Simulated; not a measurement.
# Zr4FeCo: energies, forces and stress near the listed structure, part 3 of 3

A set of self-consistent runs on Zr4FeCo under swapped elements, distortions that keep the symmetry, to map its energy surface near the listed cell.

DFT PBEsol, scalar-relativistic, plane waves, PAW. The steps go on from the part before.

## (6) One element swapped, cell strained: Co → Cr

input.yaml

```yaml
crystal:
  lattice:
    - [-3.3087511682, 3.3087511682, 2.9903663366]
    - [3.3087511682, -3.3087511682, 2.9903663366]
    - [3.3087511682, 3.3087511682, -2.9903663366]
  atoms:
    - { symbol: Zr, position: [0.9269653575, 0.4269653575, 0.853930715], spin: -0.18 }
    - { symbol: Zr, position: [0.5730346425, 0.0730346425, 0.146069285], spin: -0.18 }
    - { symbol: Zr, position: [0.0730346425, 0.9269653575, 0.5], spin: -0.18 }
    - { symbol: Zr, position: [0.4269653575, 0.5730346425, 0.5], spin: -0.18 }
    - { symbol: Fe, position: [0.5, 0.5, 0.0], spin: 1.38 }
    - { symbol: Cr, position: [0.0, 0.0, 0.0], spin: 2.1 }
basis:
  ecutwfc: 420
kpoints:
  mp_grid: { grid: [8, 8, 8] }
hamiltonian:
  xc: pbesol
scf:
  occupations: { method: gaussian, width: 0.1 }
output:
  forces: true
  stress: true
  eigenvalues: true
  populations: true
magnetization:
  spin_polarized: true
```

On the command line:

```
dft run input.yaml --threads 1 --pin off --max-ram 2560MiB --backend cpu --events-out ev --progress --plain --runs-dir out
```

Standard output:

```text
Warning: RAYON_NUM_THREADS=1 ignored (pool sized by the plan → 1); use --threads N
Engine: dft, x86_64-unknown-linux-gnu
Pseudopotentials: kind: paw
Pseudopotential: Zr, paw, valence charge 12, recommended cutoff 420 eV (normal), Zr.paw
Pseudopotential: Fe, paw, valence charge 16, recommended cutoff 420 eV (normal), Fe.paw
Pseudopotential: Cr, paw, valence charge 14, recommended cutoff 420 eV (normal), Cr.paw
Functional definition: PBEsol
  exchange = pbesol_x
  correlation = pbesol_c
Crystal: 6 atoms, lattice volume = 130.952 Å³
Basis set: ecut = 420 eV, 2545 PW (Γ), exchange–correlation on 80×80×80 points (8 copies of the dense FFT grid, shifted against one another)
Bands: 50, of which v1, the nominal top of the filled ones, is band 39 counted from 1 (38 counted from 0)
Symmetry: 8 space group operations
Space group: I422 (ITA 97), of the structure as read, at distance tolerance 5.1e-5 Å
Magnetic group: BNS 97.151 (UNI 811), of the structure as read, at distance tolerance 5.1e-5 Å
k-points: 59 of 512 (time reversal used)
Non-local potential: Zr, projectors of the file, l = 0: 3, l = 1: 2, l = 2: 2, l = 3: 2
Non-local potential: Fe, projectors of the file, l = 0: 3, l = 1: 2, l = 2: 3, l = 3: 1
Non-local potential: Cr, projectors of the file, l = 0: 3, l = 1: 2, l = 2: 3, l = 3: 1
PAW form: soft (Blöchl's): semilocal exchange-correlation on the pseudo side does not see the compensation charge
PAW frozen core: Zr, regenerated for the run's functional, and the local potential with it (the file was generated under x = pbe(κ = 0.804, μ = 0.2195149727645171), c = pbe(β = 0.06672455060314922))
PAW frozen core: Fe, regenerated for the run's functional, and the local potential with it (the file was generated under x = pbe(κ = 0.804, μ = 0.2195149727645171), c = pbe(β = 0.06672455060314922))
PAW frozen core: Cr, regenerated for the run's functional, and the local potential with it (the file was generated under x = pbe(κ = 0.804, μ = 0.2195149727645171), c = pbe(β = 0.06672455060314922))
PAW one-centre angular grid: Zr, 590 points (default); XC on 64 Gauss nodes
PAW one-centre angular grid: Fe, 590 points (default); XC on 64 Gauss nodes
PAW one-centre angular grid: Cr, 590 points (default); XC on 64 Gauss nodes
Initial density: superposition of atomic densities (chi_scale 0.1, normalization cell)
Starting moments: Σ|m| = 4.2 μB on 6 of 6 sites
Initial wavefunctions: pseudopotential atomic-orbital guess
Functional: x = pbesol(κ = 0.804, μ = 0.12345679012345678), c = pbesol(β = 0.046)
SCF iter   1: F=—  HF=-24312.304158 eV  |F-HF|=—  |Δ(HF+E_count)|=         —  Δρ=6.00e-2 (↑6.00e-2 ↓3.57e-2)  dr2=1.36e1  dr2_m=2.67e-1  M=1.991 μB ∫|m|=3.476 μB  β_m=0.30  ethr=3.10e-3  ⟨swp⟩=4.5  Hψ=19224  notcnv=0
Mixer restart at iter 1: flushing history
preconditioner: auto → Kerker (q_TF=auto, 2.503 Å⁻¹)  [metal: Δε(μ)=0.004 eV  Ē_g=3.328 eV  σ=0.100 eV  W_gap=0.02  n_scr=42 (ndim 8)  ℏωp=17.8 eV  f_vac=0.000  D(μ)=8.67/eV (n_scr^D=86)]
spin=Collinear: Kerker preconditioning applied to the charge; magnetization (m = ρ↑ − ρ↓) channel mixes plain (no charge-response kernel on spin).
SCF iter   2: F=—  HF=-24311.651030 eV  |F-HF|=—  |Δ(HF+E_count)|=   6.53e-1  Δρ=2.15e-2 (↑2.15e-2 ↓1.78e-2)  dr2=3.48e0  dr2_m=6.87e-2  M=2.055 μB ∫|m|=3.431 μB  β_m=0.36  ethr=3.10e-3  ⟨swp⟩=3.0  Hψ=12803  notcnv=0  defer=398
SCF iter   3: F=—  HF=-24311.489246 eV  |F-HF|=—  |Δ(HF+E_count)|=   1.62e-1  Δρ=1.28e-2 (↑1.16e-2 ↓1.28e-2)  dr2=1.53e0  dr2_m=3.20e-2  M=2.083 μB ∫|m|=3.577 μB  β_m=0.63  ethr=3.10e-3  ⟨swp⟩=2.2  Hψ=7750  notcnv=0  defer=397
SCF iter   4: F=—  HF=-24311.390306 eV  |F-HF|=—  |Δ(HF+E_count)|=   9.89e-2  Δρ=6.24e-3 (↑6.22e-3 ↓6.24e-3)  dr2=3.26e-1  dr2_m=6.12e-3  M=2.047 μB ∫|m|=3.799 μB  β_m=0.65  ethr=1.96e-3  ⟨swp⟩=2.6  Hψ=9654  notcnv=0  defer=364
SCF iter   5: F=—  HF=-24311.272588 eV  |F-HF|=—  |Δ(HF+E_count)|=   1.18e-1  Δρ=1.03e-2 (↑1.03e-2 ↓8.01e-3)  dr2=3.35e-1  dr2_m=7.54e-3  M=2.026 μB ∫|m|=3.932 μB  β_m=0.52  ethr=4.18e-4  ⟨swp⟩=3.1  Hψ=11767  notcnv=0  defer=363
SCF iter   6: F=—  HF=-24311.344636 eV  |F-HF|=—  |Δ(HF+E_count)|=   7.20e-2  Δρ=5.12e-3 (↑3.95e-3 ↓5.12e-3)  dr2=8.13e-2  dr2_m=4.22e-3  M=2.052 μB ∫|m|=3.979 μB  β_m=0.76  ethr=4.18e-4  ⟨swp⟩=2.2  Hψ=8422  notcnv=0  defer=347
SCF iter   7: F=—  HF=-24311.376927 eV  |F-HF|=—  |Δ(HF+E_count)|=   3.23e-2  Δρ=2.46e-3 (↑1.67e-3 ↓2.46e-3)  dr2=1.35e-3  dr2_m=5.05e-3  M=2.101 μB ∫|m|=4.125 μB  β_m=0.88  ethr=1.04e-4  ⟨swp⟩=2.0  Hψ=9810  notcnv=0  defer=350
SCF iter   8: F=—  HF=-24311.378424 eV  |F-HF|=—  |Δ(HF+E_count)|=   1.50e-3  Δρ=2.82e-3 (↑2.82e-3 ↓1.19e-3)  dr2=1.97e-2  dr2_m=8.31e-4  M=2.123 μB ∫|m|=4.265 μB  β_m=0.88  ethr=1.73e-6  ⟨swp⟩=2.6  Hψ=11569  notcnv=0  defer=350
SCF iter   9: F=—  HF=-24311.377623 eV  |F-HF|=—  |Δ(HF+E_count)|=   8.01e-4  Δρ=4.60e-4 (↑4.60e-4 ↓3.45e-4)  dr2=4.72e-4  dr2_m=1.22e-4  M=2.116 μB ∫|m|=4.325 μB  β_m=0.88  ethr=1.73e-6  ⟨swp⟩=2.1  Hψ=11138  notcnv=0  defer=349
SCF iter  10: F=—  HF=-24311.377706 eV  |F-HF|=—  |Δ(HF+E_count)|=   8.24e-5  Δρ=2.63e-4 (↑2.63e-4 ↓2.09e-4)  dr2=3.56e-5  dr2_m=6.14e-5  M=2.111 μB ∫|m|=4.330 μB  β_m=0.94  ethr=6.05e-7  ⟨swp⟩=2.0  Hψ=7635  notcnv=0  defer=349
SCF iter  11: F=—  HF=-24311.377671 eV  |F-HF|=—  |Δ(HF+E_count)|=   3.48e-5  Δρ=1.98e-4 (↑1.98e-4 ↓9.16e-5)  dr2=1.21e-4  dr2_m=3.82e-6  M=2.106 μB ∫|m|=4.337 μB  β_m=0.94  ethr=4.57e-8  ⟨swp⟩=2.4  Hψ=9981  notcnv=0  defer=349
SCF iter  12: F=—  HF=-24311.377694 eV  |F-HF|=—  |Δ(HF+E_count)|=   2.38e-5  Δρ=1.02e-4 (↑5.67e-5 ↓1.02e-4)  dr2=3.49e-5  dr2_m=7.26e-7  M=2.108 μB ∫|m|=4.333 μB  β_m=0.96  ethr=4.57e-8  ⟨swp⟩=2.1  Hψ=10590  notcnv=0  defer=349
SCF iter  13: F=—  HF=-24311.377700 eV  |F-HF|=—  |Δ(HF+E_count)|=   5.04e-6  Δρ=3.57e-5 (↑3.57e-5 ↓3.08e-5)  dr2=4.96e-6  dr2_m=2.38e-7  M=2.109 μB ∫|m|=4.336 μB  β_m=0.98  ethr=4.47e-8  ⟨swp⟩=2.0  Hψ=7269  notcnv=0  defer=349
SCF iter  14: F=—  HF=-24311.377700 eV  |F-HF|=—  |Δ(HF+E_count)|=   1.28e-7  Δρ=1.13e-5 (↑1.13e-5 ↓7.09e-6)  dr2=4.89e-7  dr2_m=9.67e-9  M=2.109 μB ∫|m|=4.336 μB  β_m=0.88  ethr=6.36e-9  ⟨swp⟩=2.0  Hψ=7575  notcnv=0  defer=349
SCF iter  15: F=—  HF=-24311.377700 eV  |F-HF|=—  |Δ(HF+E_count)|=   2.31e-8  Δρ=4.57e-6 (↑6.32e-7 ↓4.57e-6)  dr2=3.68e-8  dr2_m=6.10e-9  M=2.109 μB ∫|m|=4.335 μB  β_m=0.94  ethr=6.28e-10  ⟨swp⟩=2.0  Hψ=7480  notcnv=0  defer=349
SCF iter  16: F=—  HF=-24311.377700 eV  |F-HF|=—  |Δ(HF+E_count)|=   5.90e-9  Δρ=2.01e-6 (↑1.61e-6 ↓2.01e-6)  dr2=1.55e-8  dr2_m=7.73e-10  M=2.109 μB ∫|m|=4.335 μB  β_m=0.84  ethr=4.72e-11  ⟨swp⟩=2.0  Hψ=8993  notcnv=0  defer=349
SCF iter  17: F=-24311.377700 eV  HF=-24311.377700 eV  |F-HF|=2.34e-8  |Δ(HF+E_count)|=   1.98e-9  Δρ=2.58e-6 (↑1.24e-6 ↓2.58e-6)  dr2=2.44e-8  dr2_m=6.04e-10  M=2.109 μB ∫|m|=4.335 μB  ethr=1.99e-11  ⟨swp⟩=8.1  Hψ=18387  notcnv=0
SCF 1 converged in 17 iterations: F = -24311.377700 eV  dr2 = 2.44e-8
SCF converged after 17 iterations
Magnetization: 2.1088 μB (40.0544 up, 37.9456 down)
Absolute magnetization: 4.3366 μB (∫|ρ↑−ρ↓|, with the PAW one-centre terms)
Spin contamination: 0.6020 ħ² per cell (⟨S²⟩ above its minimum at these occupations)
Per-site moments (μB) at R_I (Å): [(-0.1480151030464393, 1.1795380342810198), (-0.14801510304643958, 1.17953803428102), (-0.14801510304643947, 1.1795380342810198), (-0.14801510304643944, 1.1795380342810198), (1.2069660468297987, 1.1795380342810198), (1.870659163393274, 1.1795380342810198)]
Free energy (F): -24311.377700 eV
Harris-Foulkes:  -24311.377700 eV  (|F-HF|=2.34e-8)
Internal energy: -24311.336702 eV  (E = F + TS)
E sigma→0 (E₀):  -24311.357201 eV
Entropy (-TS):   -0.040998 eV (-6.833 meV/atom)
Fermi energy:    12.602461 eV
--- Per-component energies (eV) ---
  E_band       = -974.727409
  E_kinetic    = 2009.802537
  E_local      = -7515.065583  (includes V_loc(G=0)·N_el)
  E_nonlocal   = 627.700627
  E_hartree    = 2923.974631
  E_xc         = -889.480080
  E_vxc        = -1079.565586  (∫ρ·V_xc dr)
  E_paw        = -14103.484296  (= ΣΔE_a)
  E_vpaw       = -865.560734  (= ΣTr[D̂ρ^β])
  E_aug_tail   = 0.001278  (compensation charges beyond the density's cutoff)
  E_ewald      = -7365.787899
  E_core_change = 1.002083  (= ΣΔE_core)
  E_smearing   = -0.040998  (= −TS)
  E_closure    = 0.000000  (closes the sum)
  Σ components = -24311.377700   (vs F -24311.377700, Δ=0.00e0)
--- Forces (eV/Å), atoms counted from 1 ---
  atom   1  Zr     0.17150892     0.17150892    -0.00000000
  atom   2  Zr    -0.17150892    -0.17150892     0.00000000
  atom   3  Zr     0.17150892    -0.17150892     0.00000000
  atom   4  Zr    -0.17150892     0.17150892     0.00000000
  atom   5  Fe    -0.00000000     0.00000000     0.00000000
  atom   6  Cr     0.00000000    -0.00000000    -0.00000000
  max |Σ_I F_I| component: 2.78e-17 eV/Å
--- Stress (GPa, compression-positive) ---
      -14.213397       0.000000       0.000000
        0.000000     -14.213397       0.000000
        0.000000       0.000000     -15.702854
  P = ⅓ Tr σ = -14.7099 GPa (-147.099 kbar)
--- Band table (eV; the first three rows and the last of 118) ---
  k-point 0 ↑: bands = ["-74.2607", "-59.1202", "-40.4894", "-40.4894", "-40.3546", "-36.0084", "-35.9609", "-35.9355", "-35.9355", "-30.5909", "-30.5892", "-30.5892", "-14.2367", "-14.1246", "-14.1246", "-14.0812", "-14.0812", "-14.0473", "-14.0207", "-13.8609", "-13.8249", "-13.8242", "-13.8242", "-13.7970", "6.8725", "9.6819", "9.8382", "10.1674", "10.1674", "10.5750", "10.7194", "11.1561", "11.1788", "11.6053", "11.6053", "11.8185", "12.4797", "12.4797", "12.6871", "13.1783", "13.1783", "13.3501", "13.3580", "13.3876", "13.3876", "13.5035", "14.1887", "14.2194", "14.5060", "15.4442"]
  k-point 1 ↑: bands = ["-74.2607", "-59.1202", "-40.4895", "-40.4894", "-40.3546", "-36.0059", "-35.9618", "-35.9371", "-35.9355", "-30.5907", "-30.5892", "-30.5887", "-14.2277", "-14.1290", "-14.1262", "-14.1094", "-14.0786", "-14.0088", "-14.0086", "-13.8591", "-13.8475", "-13.8459", "-13.8138", "-13.7976", "7.0127", "9.7245", "9.7742", "10.2357", "10.2555", "10.6078", "10.6706", "11.0315", "11.1639", "11.6226", "11.6917", "11.8211", "12.3427", "12.4536", "12.7501", "12.9060", "13.0516", "13.2234", "13.2303", "13.3995", "13.4578", "13.6152", "14.1901", "14.3673", "14.6863", "15.2563"]
  k-point 2 ↑: bands = ["-74.2607", "-59.1202", "-40.4896", "-40.4894", "-40.3547", "-35.9992", "-35.9642", "-35.9416", "-35.9355", "-30.5903", "-30.5892", "-30.5876", "-14.1996", "-14.1392", "-14.1368", "-14.1265", "-14.0664", "-13.9799", "-13.9600", "-13.9045", "-13.8908", "-13.8420", "-13.8181", "-13.7996", "7.4126", "9.6533", "9.9014", "10.3439", "10.3967", "10.4823", "10.6766", "10.8748", "11.1363", "11.6200", "11.7261", "11.8904", "12.1637", "12.2658", "12.4048", "12.7862", "13.0175", "13.0670", "13.2406", "13.2409", "13.4747", "13.5848", "14.2232", "14.6924", "14.9677", "15.1084"]
  k-point 58 ↓: bands = ["-72.9251", "-57.2775", "-39.1529", "-39.1529", "-39.1105", "-36.0648", "-36.0648", "-36.0601", "-36.0328", "-28.7941", "-28.7941", "-28.7227", "-14.3580", "-14.3510", "-14.2358", "-14.1858", "-14.1704", "-14.1704", "-14.0854", "-13.9616", "-13.9616", "-13.9434", "-13.9222", "-13.9222", "9.9019", "9.9459", "9.9706", "9.9706", "10.6453", "11.3710", "11.4978", "11.6170", "11.6170", "11.8465", "11.8465", "11.9462", "12.1717", "12.2798", "12.5576", "12.8929", "12.9988", "13.5479", "13.5479", "14.2359", "14.2359", "14.5411", "14.8083", "14.8083", "15.0183", "15.0859"]
--- Löwdin populations: 6 sites ---
  site symbol       q [e]    m [muB]
     0     Zr     11.8745    -0.2768
     1     Zr     11.8745    -0.2768
     2     Zr     11.8745    -0.2768
     3     Zr     11.8745    -0.2768
     4     Fe     15.8451     1.2282
     5     Cr     14.0522     2.0428
  spilling = 0.007755 (of n_electrons = 78.000000)
```

Wall time 70 s (1 thread of Intel Xeon 6975P-C (Granite Rapids), shared host); peak memory 0.91 GiB.

By site:

```csv
atom,moment in the atom's sphere (μB),Löwdin electrons
Zr1,-0.15,11.87
Zr2,-0.15,11.87
Zr3,-0.15,11.87
Zr4,-0.15,11.87
Fe5,1.21,15.85
Cr6,1.87,14.05
```

The Löwdin counts miss 0.60 of the 78 electrons, which the atomic orbitals do not span, so they are no charges.

## (7) Results

This closing draws on all 3 parts.

```
step                                         case  energy (meV/atom)  pressure (GPa)  largest force (eV/Å)  gap on the mesh (eV)
                         listed cell, run earlier                  0            -5.7                  0.15                  0.00
   2              a change within the space group              +37.9             0.4                  0.80                  0.00
   6  one element swapped, cell strained: Co → Cr                n/a           -14.7                  0.24                  0.00
```

Energies are counted from the listed cell, with the smearing taken to zero. Other atoms or functionals have another zero of energy (n/a). A gap of 0.00 means none on the mesh at this level.

**Reading.** The listed cell carries -5.7 GPa and forces up to 0.15 eV/Å at this level, so it is not this functional's equilibrium. The comparable points lie above the listed cell. Some metallic runs here have no spin polarisation while others do, so their energies compare only roughly.
